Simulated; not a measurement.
# C₂H₇Si₂ radical: single points with varied inputs, part 2 of 2

Gaussian basis; the settings change from run to run. The steps go on from the part before.

**7. B97M-V/6-31++G****

in.yaml

```yaml
crystal:
  periodic: [false, false, false]
  atoms:
    - {symbol: Si, position_ang: [-0.499682, 2.264456, -1.003416]}
    - {symbol: C, position_ang: [-0.539953, 0.668972, -0.095644]}
    - {symbol: C, position_ang: [0.401668, -0.288283, -0.201105]}
    - {symbol: Si, position_ang: [0.302555, -1.929150, 0.669943]}
    - {symbol: H, position_ang: [0.860825, 2.602782, -1.497714]}
    - {symbol: H, position_ang: [-1.141977, 3.387813, -0.273200]}
    - {symbol: H, position_ang: [-1.418487, 0.465059, 0.518038]}
    - {symbol: H, position_ang: [1.274291, -0.087586, -0.824688]}
    - {symbol: H, position_ang: [-0.954584, -1.974974, 1.462091]}
    - {symbol: H, position_ang: [0.312465, -3.049840, -0.310120]}
    - {symbol: H, position_ang: [1.468179, -2.116149, 1.576417]}
basis:
  gaussian: {orbitals: "6-31++G**"}
magnetization: {spin_polarized: true, initial_magnetization: 1}
hamiltonian: {xc: {name: B97M-V}}
```

On the command line:

```console
dft run in.yaml --threads 4 --pin off --events-out ev --progress --plain --max-ram 10444MiB
```

Log, shortened:

```text
Functional definition: B97M-V
  name "B97M-V"
  cite "Mardirossian & Head-Gordon, J. Chem. Phys. 142, 074111 (2015) doi:10.1063/1.4907719"
  cite "Becke, J. Chem. Phys. 107, 8554 (1997) doi:10.1063/1.475007"
  cite "Vydrov & Van Voorhis, J. Chem. Phys. 133, 244103 (2010) doi:10.1063/1.3521275"
  # Of w^i u^j: cxij and so on, Table III.
[...]
  gx(w, u) = cx00 + cx01*u + cx02*u^2 + (cx10 + cx11*u)*w
  gss(w, u) = css00 + css02*u^2 + css10*w + (css32*w^3 + css42*w^4)*u^2
  gos(w, u) = cos00 + cos01*u + cos03*u^3 + cos10*w + cos32*w^3*u^2
[...]
      + integral(e_c_pw_mod_opposite_spin*gos(b97_w_opposite, b97_u_opposite)) + vv10(b, c)
1284 factors; their error is unknown
[...]
mean field -17936.57083368 eV, -659.1568202932 hartree, gradient 4.7e-5 eV, S^2 0.761412; 0 other end points of the search recorded, 0 dependent functions left out
reference -17936.57097771 eV, -659.1568255863 hartree; 24, 23 occupied and 102, 103 virtual orbitals, 1284 factors
Total energy: -17936.57097771 eV, -659.1568255863 hartree
```

Run time: 8.5 s. Hardware: 4 threads of Arm Neoverse V2, shared host.

⟨S²⟩ 0.761.

**8. SPW92/def2-TZVPP**

Options: relativity set to none.

Edit in.yaml of step 7 so:

```diff
@@ -15,4 +15,5 @@
 basis:
-  gaussian: {orbitals: "6-31++G**"}
+  gaussian: {orbitals: def2-TZVPP}
 magnetization: {spin_polarized: true, initial_magnetization: 1}
-hamiltonian: {xc: {name: B97M-V}}
+hamiltonian: {xc: {name: SPW92}, pseudopotentials: {relativity: none}}
+output: {forces: true}
```

The command is unchanged.

Log, shortened:

```text
Functional definition: SPW92
  name "SPW92"
  cite "Dirac, Proc. Camb. Phil. Soc. 26, 376 (1930) doi:10.1017/S0305004100016108"
  cite "Slater, Phys. Rev. 81, 385 (1951) doi:10.1103/PhysRev.81.385"
  cite "Perdew & Wang, Phys. Rev. B 45, 13244 (1992) doi:10.1103/PhysRevB.45.13244"
[...]
1349 factors; their error is unknown
[...]
mean field -17858.06837585 eV, -656.2719081789 hartree, gradient 2.0e-5 eV, S^2 0.753004; 0 other end points of the search recorded, 0 dependent functions left out
[...]
reference -17858.06842154 eV, -656.2719098580 hartree; 24, 23 occupied and 220, 221 virtual orbitals, 1349 factors
Total energy: -17858.06842154 eV, -656.2719098580 hartree
Atom 0 at    -0.499682     2.264456    -1.003416 Å, force    -0.044737    -0.406420     0.217689 eV/Å
Atom 1 at    -0.539953     0.668972    -0.095644 Å, force     0.167064     0.358096    -0.327662 eV/Å
Atom 2 at     0.401668    -0.288283    -0.201105 Å, force    -0.177786    -0.305428     0.254883 eV/Å
Atom 3 at     0.302555    -1.929150     0.669943 Å, force     0.025912     0.360135    -0.176539 eV/Å
Atom 4 at     0.860825     2.602782    -1.497714 Å, force     0.153086     0.014955    -0.082778 eV/Å
Atom 5 at    -1.141977     3.387813    -0.273200 Å, force    -0.100962     0.121270     0.052142 eV/Å
Atom 6 at    -1.418487     0.465059     0.518038 Å, force    -0.277353    -0.052809     0.186730 eV/Å
Atom 7 at     1.274291    -0.087586    -0.824688 Å, force     0.265065     0.047273    -0.192531 eV/Å
Atom 8 at    -0.954584    -1.974974     1.462091 Å, force    -0.138710     0.013504     0.076902 eV/Å
Atom 9 at     0.312465    -3.049840    -0.310120 Å, force     0.007087    -0.121068    -0.099168 eV/Å
Atom 10 at     1.468179    -2.116149     1.576417 Å, force     0.121335    -0.029508     0.090333 eV/Å
Dipole moment:     0.002046     0.037961    -0.020991 e Å
```

Run time: 1.9 s. Hardware: 4 threads of Arm Neoverse V2, shared host.

Largest force 0.513 eV/Å, dipole 0.21 D, ⟨S²⟩ 0.753.

**9. SPW92/aug-pcseg-2**

This run has restricted open-shell orbitals, the search for lower states set to full.

Edit in.yaml of step 8 so:

```diff
@@ -15,5 +15,5 @@
 basis:
-  gaussian: {orbitals: def2-TZVPP}
-magnetization: {spin_polarized: true, initial_magnetization: 1}
-hamiltonian: {xc: {name: SPW92}, pseudopotentials: {relativity: none}}
-output: {forces: true}
+  gaussian: {orbitals: aug-pcseg-2}
+magnetization: {spin_polarized: false, initial_magnetization: 1}
+hamiltonian: {xc: {name: SPW92}}
+scf: {lower_state_search: full}
```

The command is unchanged.

Log, shortened:

```text
Functional definition: SPW92
  name "SPW92"
  cite "Dirac, Proc. Camb. Phil. Soc. 26, 376 (1930) doi:10.1017/S0305004100016108"
  cite "Slater, Phys. Rev. 81, 385 (1951) doi:10.1103/PhysRev.81.385"
  cite "Perdew & Wang, Phys. Rev. B 45, 13244 (1992) doi:10.1103/PhysRevB.45.13244"
[...]
1501 factors; their error is unknown
[...]
mean field -17858.52720537 eV, -656.2887698527 hartree, gradient 7.4e-5 eV, S^2 0.750000; 5 other end points of the search recorded, 0 dependent functions left out
reference -17858.52728246 eV, -656.2887726857 hartree; 24, 23 occupied and 329, 330 virtual orbitals, 1501 factors
Total energy: -17858.52728246 eV, -656.2887726857 hartree
```

Wall time 17 s (4 threads of Arm Neoverse V2, shared host); peak memory 1.7 GiB.

**10. r2SCAN0/def2-TZVPD**

Set apart from the defaults: D3(BJ) dispersion, the search for lower states set to full.

Edit in.yaml of step 9 so:

```diff
@@ -15,5 +15,6 @@
 basis:
-  gaussian: {orbitals: aug-pcseg-2}
-magnetization: {spin_polarized: false, initial_magnetization: 1}
-hamiltonian: {xc: {name: SPW92}}
+  gaussian: {orbitals: def2-TZVPD}
+magnetization: {spin_polarized: true, initial_magnetization: 1}
+hamiltonian: {xc: {name: r2SCAN0}, dispersion: d3bj}
 scf: {lower_state_search: full}
+output: {forces: true}
```

Launched as before.

Log, shortened:

```text
Warning: the engine holds no damping parameters fitted to this dispersion correction and functional, so the run takes those fitted to r2scan0 beside the three-body term, which d3bj leaves out (hamiltonian.dispersion, under Limitations)
Functional definition: r2SCAN0
  name "r2SCAN0"
  cite "Bursch, Neugebauer, Ehlert & Grimme, J. Chem. Phys. 156, 134105 (2022) doi:10.1063/5.0086040"
  cite "Furness, Kaplan, Ning, Perdew & Sun, J. Phys. Chem. Lett. 11, 8208 (2020) doi:10.1021/acs.jpclett.0c02405"
  cite "Furness, Kaplan, Ning, Perdew & Sun, J. Phys. Chem. Lett. 11, 9248 (2020) doi:10.1021/acs.jpclett.0c03077"
  parent r2scan
[...]
1297 factors; their error is unknown
[...]
mean field -17939.23268865 eV, -659.2546416594 hartree, gradient 5.7e-5 eV, S^2 0.784198; 5 other end points of the search recorded, 0 dependent functions left out
[...]
reference -17939.23270408 eV, -659.2546422262 hartree; 24, 23 occupied and 199, 200 virtual orbitals, 1297 factors
Total energy: -17939.31828763 eV, -659.2577873638 hartree
Atom 0 at    -0.499682     2.264456    -1.003416 Å, force     0.068834     0.010632     0.096218 eV/Å
Atom 1 at    -0.539953     0.668972    -0.095644 Å, force    -0.053577     0.053567     0.000528 eV/Å
Atom 2 at     0.401668    -0.288283    -0.201105 Å, force     0.046031    -0.025204    -0.022343 eV/Å
Atom 3 at     0.302555    -1.929150     0.669943 Å, force    -0.004486    -0.032941     0.018705 eV/Å
Atom 4 at     0.860825     2.602782    -1.497714 Å, force    -0.114222    -0.031206     0.036334 eV/Å
Atom 5 at    -1.141977     3.387813    -0.273200 Å, force     0.046188    -0.093996    -0.066646 eV/Å
Atom 6 at    -1.418487     0.465059     0.518038 Å, force     0.124543     0.013745    -0.079968 eV/Å
Atom 7 at     1.274291    -0.087586    -0.824688 Å, force    -0.122001    -0.012054     0.080575 eV/Å
Atom 8 at    -0.954584    -1.974974     1.462091 Å, force     0.105509     0.005881    -0.067726 eV/Å
Atom 9 at     0.312465    -3.049840    -0.310120 Å, force    -0.000355     0.094711     0.080580 eV/Å
Atom 10 at     1.468179    -2.116149     1.576417 Å, force    -0.096463     0.016866    -0.076257 eV/Å
Dipole moment:     0.006053     0.030998    -0.010074 e Å
```

Run time: 24 s. Hardware: 4 threads of Arm Neoverse V2, shared host; peak memory 0.91 GiB.

Largest force 0.149 eV/Å, dipole 0.16 D, ⟨S²⟩ 0.784.

**11. All runs side by side**

| level | charge | multiplicity | geometry | functions | energy (eV) | time |
| --- | --- | --- | --- | --- | --- | --- |
| CAM-B3LYP/def2-SVPD | 1 | 1 | relaxed | 144 | -17925.805 | 2.4 s |
| BLYP/aug-cc-pVTZ | 0 | 2 | relaxed | 353 | -17971.999 | 7.5 s |
| PBE0-DH/def2-TZVPP | 0 | 2 | relaxed | 244 | -17932.006 | 19 s |
| r2SCAN/ANO-RCC-VTZP | 1 | 1 | relaxed | 226 | -17966.052 | 12 s |
| PBEsol/def2-TZVPP | 0 | 2 | shaken | 244 | -17890.079 | 4.7 s |
| B97M-V/6-31++G** | 0 | 2 | relaxed | 126 | -17936.571 | 8.5 s |
| SPW92/def2-TZVPP | 0 | 2 | relaxed | 244 | -17858.068 | 1.9 s |
| SPW92/aug-pcseg-2 | 0 | 2 | relaxed | 353 | -17858.527 | 17 s |
| r2SCAN0/def2-TZVPD | 0 | 2 | relaxed | 223 | -17939.318 | 24 s |

**12. Outcome**

The summary covers parts 1 to 2.

```
                                         quantity                     value
                                             runs                         9
                                         quickest   SPW92/def2-TZVPP, 1.9 s
                                          slowest  r2SCAN0/def2-TZVPD, 24 s
spread of total energies, same state and geometry                  113.9 eV
                  dipole, same state and geometry            0.12 to 0.21 D
```

**Reading.** Run time spans a factor of 12, from SPW92/def2-TZVPP to r2SCAN0/def2-TZVPD. The jobs differ in tasks and options as well as level. The totals spread over 114 eV; they can't be compared across methods or bases. Some of these runs are scalar-relativistic and others not, which shifts the totals of all-electron atoms past neon by eV; core potentials, where a basis has them, take the core out of the total altogether. At the PBE0-D4/def2-TZVP geometry and in the same state, runs without warnings or point charges leave forces up to 0.51 eV/Å (SPW92/def2-TZVPP), against 8.3 eV/Å where the atoms were moved.
